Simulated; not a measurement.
# Al2Ru: convergence and cost

This session on Al2Ru sets out to see how the mixing step moves the results, then test the length of the Broyden history.

Program: an electronic-structure code. Level of theory: DFT PBEsol, scalar-relativistic, plane waves, PAW. These are calculated values, not measurements.

2 further runs of the same task are left out: 1 that didn't finish, 1 set aside as unsound or not needed. Runs told in other sessions of the task aren't counted.

## Step 1: The system as given

The structure is orthorhombic, space group Fddd (No. 70). The conventional cell has a = 4.705 Å, b = 7.980 Å, c = 8.783 Å, α = 90.00°, β = 90.00°, γ = 90.00°. Around Al (site symmetry 2) lie 5 Ru at 2.57 to 2.72 Å and 5 Al at 2.60 to 2.73 Å. Ru (site symmetry 222) is surrounded by 10 Al at 2.57 to 2.72 Å.

Coordinates:

```xyz
6
Lattice="0.0000 3.9898 4.3915 2.3525 0.0000 4.3915 2.3525 3.9898 0.0000" Properties=species:S:1:pos:R:3 pbc="T T T"
Al    1.1762    0.6309    2.1958
Al    1.1762    3.3590    2.1958
Al    2.3525    1.3640    4.3915
Al    2.3525    6.6156    4.3915
Ru    3.5287    5.9848    6.5873
Ru    2.3525    3.9898    4.3915
```

The structure comes from the Materials Project (structure only); it is used as listed.

## Step 2: The base run, which the others are set against

input.yaml reads:

```yaml
crystal:
  lattice:
    - [0.0, 3.9898374997, 4.3915250777]
    - [2.3524746913, 0.0, 4.3915250777]
    - [2.3524746913, 3.9898374997, 0.0]
  atoms:
    - { symbol: Al, position: [0.07906103, 0.42093897, 0.07906103] }
    - { symbol: Al, position: [0.42093897, 0.07906103, 0.42093897] }
    - { symbol: Al, position: [0.17093897, 0.82906103, 0.17093897] }
    - { symbol: Al, position: [0.82906103, 0.17093897, 0.82906103] }
    - { symbol: Ru, position: [0.75, 0.75, 0.75] }
    - { symbol: Ru, position: [0.5, 0.5, 0.5] }
basis:
  ecutwfc: 420
kpoints:
  mp_grid: { grid: [10, 10, 10] }
hamiltonian:
  xc: pbesol
scf:
  occupations: { method: gaussian, width: 0.01 }
output:
  forces: true
  stress: true
  eigenvalues: true
  populations: true
  write_density: true
  write_potential: true
  elf: true
  volumetric_format: npy
```

It was run beforehand and gave: -2289.2200 eV/atom at zero smearing, pressure -0.53 GPa, largest force 0.015 eV/Å, gap on the mesh 0.08 eV, in 6 SCF cycles and 25 s.

## Step 3: Mixing step: 0.05

Changes to input.yaml since step 2:

```diff
@@ -20,2 +20,6 @@
   occupations: { method: gaussian, width: 0.01 }
+  mixing: { beta: 0.05 }
+  max_iter: 120
+  lower_state_search: "off"
+  initial_density: { chi_scale: 0, normalization: atom }
 output:
@@ -24,6 +28 @@
   eigenvalues: true
-  populations: true
-  write_density: true
-  write_potential: true
-  elf: true
-  volumetric_format: npy
```

Command:

```sh
$ dft run input.yaml --threads 1 --pin off --max-ram 2560MiB --backend cpu --events-out ev --progress --plain --runs-dir out
```

Output, cut to the lines that bear on the results:

```text
Warning: RAYON_NUM_THREADS=1 ignored (pool sized by the plan → 1); use --threads N
[...]
Pseudopotentials: kind: paw
Pseudopotential: Al, paw, valence charge 3, recommended cutoff 420 eV (normal), Al.paw
Pseudopotential: Ru, paw, valence charge 16, recommended cutoff 420 eV (normal), Ru.paw
Functional definition: PBEsol
[...]
Crystal: 6 atoms, lattice volume = 82.438 Å³
Basis set: ecut = 420 eV, 1625 PW (Γ), exchange–correlation on 80×72×64 points (8 copies of the dense FFT grid, shifted against one another)
Bands: 28, of which v1, the nominal top of the filled ones, is band 22 counted from 1 (21 counted from 0)
Symmetry: 8 space group operations
Space group: Fddd (ITA 70), of the structure as read, at distance tolerance 4.4e-5 Å
k-points: 171 of 1000
[...]
SCF iter   1: F=—  HF=-13737.231526 eV  |F-HF|=—  |Δ(HF+E_count)|=         —  Δρ=9.50e-2  dr2=8.87e0  ethr=3.10e-3  ⟨swp⟩=7.1  Hψ=22389  notcnv=0
[...]
SCF iter   8: F=-13735.319826 eV  HF=-13735.319826 eV  |F-HF|=3.09e-9  |Δ(HF+E_count)|=   1.80e-7  Δρ=2.87e-6  dr2=4.32e-9  ethr=2.27e-10  ⟨swp⟩=9.1  Hψ=19749  notcnv=0
[...]
SCF converged after 8 iterations
Free energy (F): -13735.319826 eV
[...]
E sigma→0 (E₀):  -13735.319826 eV
Fermi energy:    14.122253 eV
[...]
--- Forces (eV/Å), atoms counted from 1 ---
  atom   1  Al     0.00000000    -0.01497422     0.00000000
  atom   2  Al    -0.00000000     0.01497422     0.00000000
  atom   3  Al     0.00000000     0.01497422     0.00000000
  atom   4  Al    -0.00000000    -0.01497422     0.00000000
  atom   5  Ru     0.00000000     0.00000000     0.00000000
  atom   6  Ru     0.00000000     0.00000000     0.00000000
[...]
--- Stress (GPa, compression-positive) ---
       -0.523833       0.000000       0.000000
        0.000000      -0.361433       0.000000
        0.000000       0.000000      -0.698214
  P = ⅓ Tr σ = -0.5278 GPa (-5.278 kbar)
--- Band table (eV; the first three rows and the last of 171) ---
  k-point 0: bands = ["-58.4137", "-58.4011", "-28.5735", "-28.4894", "-28.4874", "-28.4382", "-28.4267", "-28.4217", "3.0375", "7.8520", "9.4152", "9.4623", "9.9500", "10.4286", "10.6242", "10.6542", "10.7997", "11.1254", "12.0760", "12.8364", "12.8626", "14.0821", "15.7526", "16.3687", [...]
[...]
```

Wall time 25 s (1 thread of Intel Xeon at 2.70GHz, shared host); peak memory 0.56 GiB.

Read-out: -2289.2200 eV/atom at zero smearing, pressure -0.53 GPa, largest force 0.015 eV/Å and a gap of 0.08 eV on the mesh.

## Step 4: Mixing step set to 0.1

Changes to input.yaml since step 3:

```diff
@@ -20,3 +20,3 @@
   occupations: { method: gaussian, width: 0.01 }
-  mixing: { beta: 0.05 }
+  mixing: { beta: 0.1 }
   max_iter: 120
```

Command:

```sh
$ dft run input.yaml --threads 1 --pin off --max-ram 2560MiB --backend cpu --events-out ev --progress --plain --runs-dir out
```

Output, cut to the lines that bear on the results:

```text
Warning: RAYON_NUM_THREADS=1 ignored (pool sized by the plan → 1); use --threads N
[...]
[... 4 set-up lines as earlier in the session ...]
[...]
Crystal: 6 atoms, lattice volume = 82.438 Å³
Basis set: ecut = 420 eV, 1625 PW (Γ), exchange–correlation on 80×72×64 points (8 copies of the dense FFT grid, shifted against one another)
Bands: 28, of which v1, the nominal top of the filled ones, is band 22 counted from 1 (21 counted from 0)
[... 2 set-up lines as earlier in the session ...]
k-points: 171 of 1000
[...]
SCF iter   1: F=—  HF=-13737.231526 eV  |F-HF|=—  |Δ(HF+E_count)|=         —  Δρ=9.50e-2  dr2=8.87e0  ethr=3.10e-3  ⟨swp⟩=7.1  Hψ=22389  notcnv=0
[...]
SCF iter   8: F=-13735.319826 eV  HF=-13735.319826 eV  |F-HF|=1.84e-10  |Δ(HF+E_count)|=   6.73e-8  Δρ=1.66e-6  dr2=5.65e-10  ethr=2.27e-10  ⟨swp⟩=9.1  Hψ=17828  notcnv=0
[...]
SCF converged after 8 iterations
Free energy (F): -13735.319826 eV
[...]
E sigma→0 (E₀):  -13735.319826 eV
Fermi energy:    14.122243 eV
[...]
--- Forces (eV/Å), atoms counted from 1 ---
  atom   1  Al     0.00000000    -0.01498111     0.00000000
  atom   2  Al     0.00000000     0.01498111     0.00000000
  atom   3  Al     0.00000000     0.01498111     0.00000000
  atom   4  Al     0.00000000    -0.01498111     0.00000000
  atom   5  Ru     0.00000000     0.00000000     0.00000000
  atom   6  Ru    -0.00000000     0.00000000     0.00000000
[...]
--- Stress (GPa, compression-positive) ---
       -0.523790       0.000000       0.000000
        0.000000      -0.361436       0.000000
        0.000000       0.000000      -0.698219
  P = ⅓ Tr σ = -0.5278 GPa (-5.278 kbar)
--- Band table (eV; the first three rows and the last of 171) ---
[... band rows left out ...]
[...]
```

It took 23 s on 1 thread of Intel Xeon at 2.70GHz, shared host; peak memory 0.56 GiB.

Result: -2289.2200 eV/atom at zero smearing, pressure -0.53 GPa, largest force 0.015 eV/Å and a gap of 0.08 eV on the mesh.

## Step 5: Mixing step: 0.2

Changes to input.yaml since step 4:

```diff
@@ -20,3 +20,3 @@
   occupations: { method: gaussian, width: 0.01 }
-  mixing: { beta: 0.1 }
+  mixing: { beta: 0.2 }
   max_iter: 120
```

Command:

```sh
$ dft run input.yaml --threads 1 --pin off --max-ram 2560MiB --backend cpu --events-out ev --progress --plain --runs-dir out
```

Output, cut to the lines that bear on the results:

```text
Warning: RAYON_NUM_THREADS=1 ignored (pool sized by the plan → 1); use --threads N
[...]
[... 4 set-up lines as earlier in the session ...]
[...]
Crystal: 6 atoms, lattice volume = 82.438 Å³
Basis set: ecut = 420 eV, 1625 PW (Γ), exchange–correlation on 80×72×64 points (8 copies of the dense FFT grid, shifted against one another)
Bands: 28, of which v1, the nominal top of the filled ones, is band 22 counted from 1 (21 counted from 0)
[... 2 set-up lines as earlier in the session ...]
k-points: 171 of 1000
[...]
SCF iter   1: F=—  HF=-13737.231526 eV  |F-HF|=—  |Δ(HF+E_count)|=         —  Δρ=9.50e-2  dr2=8.87e0  ethr=3.10e-3  ⟨swp⟩=7.1  Hψ=22389  notcnv=0
[...]
SCF iter   7: F=-13735.319826 eV  HF=-13735.319826 eV  |F-HF|=6.10e-9  |Δ(HF+E_count)|=   6.36e-7  Δρ=7.13e-6  dr2=1.90e-8  ethr=2.27e-10  ⟨swp⟩=7.3  Hψ=21654  notcnv=0
[...]
SCF converged after 7 iterations
Free energy (F): -13735.319826 eV
[...]
E sigma→0 (E₀):  -13735.319826 eV
Fermi energy:    14.122231 eV
[...]
--- Forces (eV/Å), atoms counted from 1 ---
  atom   1  Al     0.00000000    -0.01499888     0.00000000
  atom   2  Al     0.00000000     0.01499888     0.00000000
  atom   3  Al     0.00000000     0.01499888     0.00000000
  atom   4  Al    -0.00000000    -0.01499888     0.00000000
  atom   5  Ru     0.00000000     0.00000000     0.00000000
  atom   6  Ru    -0.00000000     0.00000000     0.00000000
[...]
--- Stress (GPa, compression-positive) ---
       -0.523547       0.000000       0.000000
        0.000000      -0.361252       0.000000
        0.000000       0.000000      -0.698122
  P = ⅓ Tr σ = -0.5276 GPa (-5.276 kbar)
--- Band table (eV; the first three rows and the last of 171) ---
[... band rows left out ...]
[...]
```

Run time: 22 s. Hardware: 1 thread of Intel Xeon at 2.70GHz, shared host; peak memory 0.56 GiB.

Result: -2289.2200 eV/atom at zero smearing, pressure -0.53 GPa, largest force 0.015 eV/Å and a gap of 0.08 eV on the mesh.

## Step 6: Mixing step set to 0.6

Changes to input.yaml since step 5:

```diff
@@ -20,3 +20,3 @@
   occupations: { method: gaussian, width: 0.01 }
-  mixing: { beta: 0.2 }
+  mixing: { beta: 0.6 }
   max_iter: 120
```

Command:

```sh
$ dft run input.yaml --threads 1 --pin off --max-ram 2560MiB --backend cpu --events-out ev --progress --plain --runs-dir out
```

Output, cut to the lines that bear on the results:

```text
Warning: RAYON_NUM_THREADS=1 ignored (pool sized by the plan → 1); use --threads N
[...]
[... 4 set-up lines as earlier in the session ...]
[...]
Crystal: 6 atoms, lattice volume = 82.438 Å³
Basis set: ecut = 420 eV, 1625 PW (Γ), exchange–correlation on 80×72×64 points (8 copies of the dense FFT grid, shifted against one another)
Bands: 28, of which v1, the nominal top of the filled ones, is band 22 counted from 1 (21 counted from 0)
[... 2 set-up lines as earlier in the session ...]
k-points: 171 of 1000
[...]
SCF iter   1: F=—  HF=-13737.231526 eV  |F-HF|=—  |Δ(HF+E_count)|=         —  Δρ=9.50e-2  dr2=8.87e0  ethr=3.10e-3  ⟨swp⟩=7.1  Hψ=22389  notcnv=0
[...]
SCF iter   8: F=-13735.319826 eV  HF=-13735.319826 eV  |F-HF|=7.02e-10  |Δ(HF+E_count)|=   1.13e-8  Δρ=1.19e-6  dr2=1.14e-9  ethr=8.82e-11  ⟨swp⟩=2.0  Hψ=15880  notcnv=0
[...]
SCF converged after 8 iterations
Free energy (F): -13735.319826 eV
[...]
E sigma→0 (E₀):  -13735.319826 eV
Fermi energy:    14.122241 eV
[...]
--- Forces (eV/Å), atoms counted from 1 ---
  atom   1  Al     0.00000000    -0.01498544     0.00000000
  atom   2  Al     0.00000000     0.01498544     0.00000000
  atom   3  Al     0.00000000     0.01498544     0.00000000
  atom   4  Al     0.00000000    -0.01498544     0.00000000
  atom   5  Ru     0.00000000     0.00000000     0.00000000
  atom   6  Ru     0.00000000     0.00000000     0.00000000
[...]
--- Stress (GPa, compression-positive) ---
       -0.523725       0.000000       0.000000
        0.000000      -0.361391       0.000000
        0.000000       0.000000      -0.698183
  P = ⅓ Tr σ = -0.5278 GPa (-5.278 kbar)
--- Band table (eV; the first three rows and the last of 171) ---
[... band rows left out ...]
[...]
```

Wall time 28 s (1 thread of Intel Xeon at 2.70GHz, shared host); peak memory 0.56 GiB.

This run gives -2289.2200 eV/atom at zero smearing, pressure -0.53 GPa, largest force 0.015 eV/Å and a gap of 0.08 eV on the mesh.

## Step 7: Mixing step set to 1

Changes to input.yaml since step 6:

```diff
@@ -20,3 +20,3 @@
   occupations: { method: gaussian, width: 0.01 }
-  mixing: { beta: 0.6 }
+  mixing: { beta: 1.0 }
   max_iter: 120
```

Command:

```sh
$ dft run input.yaml --threads 1 --pin off --max-ram 2560MiB --backend cpu --events-out ev --progress --plain --runs-dir out
```

Output, cut to the lines that bear on the results:

```text
Warning: RAYON_NUM_THREADS=1 ignored (pool sized by the plan → 1); use --threads N
[...]
[... 4 set-up lines as earlier in the session ...]
[...]
Crystal: 6 atoms, lattice volume = 82.438 Å³
Basis set: ecut = 420 eV, 1625 PW (Γ), exchange–correlation on 80×72×64 points (8 copies of the dense FFT grid, shifted against one another)
Bands: 28, of which v1, the nominal top of the filled ones, is band 22 counted from 1 (21 counted from 0)
[... 2 set-up lines as earlier in the session ...]
k-points: 171 of 1000
[...]
SCF iter   1: F=—  HF=-13737.231526 eV  |F-HF|=—  |Δ(HF+E_count)|=         —  Δρ=9.50e-2  dr2=8.87e0  ethr=3.10e-3  ⟨swp⟩=7.1  Hψ=22389  notcnv=0
[...]
the search or the solves at the SCF's close seem to have found levels that the self-consistency loop had missed (the run counts 2). By its estimate they hold under 1e-12 electrons; where the run keeps them, the occupations were computed again with them
[...]
SCF converged after 9 iterations
Free energy (F): -13735.319826 eV
[...]
E sigma→0 (E₀):  -13735.319826 eV
Fermi energy:    14.122231 eV
[...]
--- Forces (eV/Å), atoms counted from 1 ---
  atom   1  Al     0.00000000    -0.01499781     0.00000000
  atom   2  Al     0.00000000     0.01499781     0.00000000
  atom   3  Al     0.00000000     0.01499781     0.00000000
  atom   4  Al    -0.00000000    -0.01499781     0.00000000
  atom   5  Ru     0.00000000     0.00000000     0.00000000
  atom   6  Ru    -0.00000000     0.00000000     0.00000000
[...]
--- Stress (GPa, compression-positive) ---
       -0.523495       0.000000       0.000000
        0.000000      -0.361307       0.000000
        0.000000       0.000000      -0.698026
  P = ⅓ Tr σ = -0.5276 GPa (-5.276 kbar)
--- Band table (eV; the first three rows and the last of 171) ---
[... band rows left out ...]
[...]
```

Wall time 30 s (1 thread of Intel Xeon at 2.70GHz, shared host); peak memory 0.56 GiB.

Read-out: -2289.2200 eV/atom at zero smearing, pressure -0.53 GPa, largest force 0.015 eV/Å and a gap of 0.08 eV on the mesh.

## Step 8: What the mixing step changes

Each run starts from the atoms' densities, without the program's better default start.

```csv
mixing step,converged,SCF cycles,energy above the lowest (meV/atom),CPU time
0.05,yes,8,0.00,25 s
0.1,yes,8,0.00,22 s
0.2,yes,7,0.00,22 s
0.6,yes,8,0.00,28 s
1,yes,9,0.00,30 s
```

The times were taken beside other jobs on the same host; read them as orders of magnitude.

Residual dr2 (eV) at cycles 1, 3, 5 and 9:

```
mixing step        1        3        5        9
       0.05  8.9e+00  6.0e-01  1.4e-03     done
        0.1  8.9e+00  5.5e-01  8.9e-04     done
        0.2  8.9e+00  4.9e-01  8.5e-05     done
        0.6  8.9e+00  1.1e+00  2.2e-04     done
          1  8.9e+00  5.7e-01  7.1e-03  1.7e-08
```

(Part 1 of 2 ends here.)
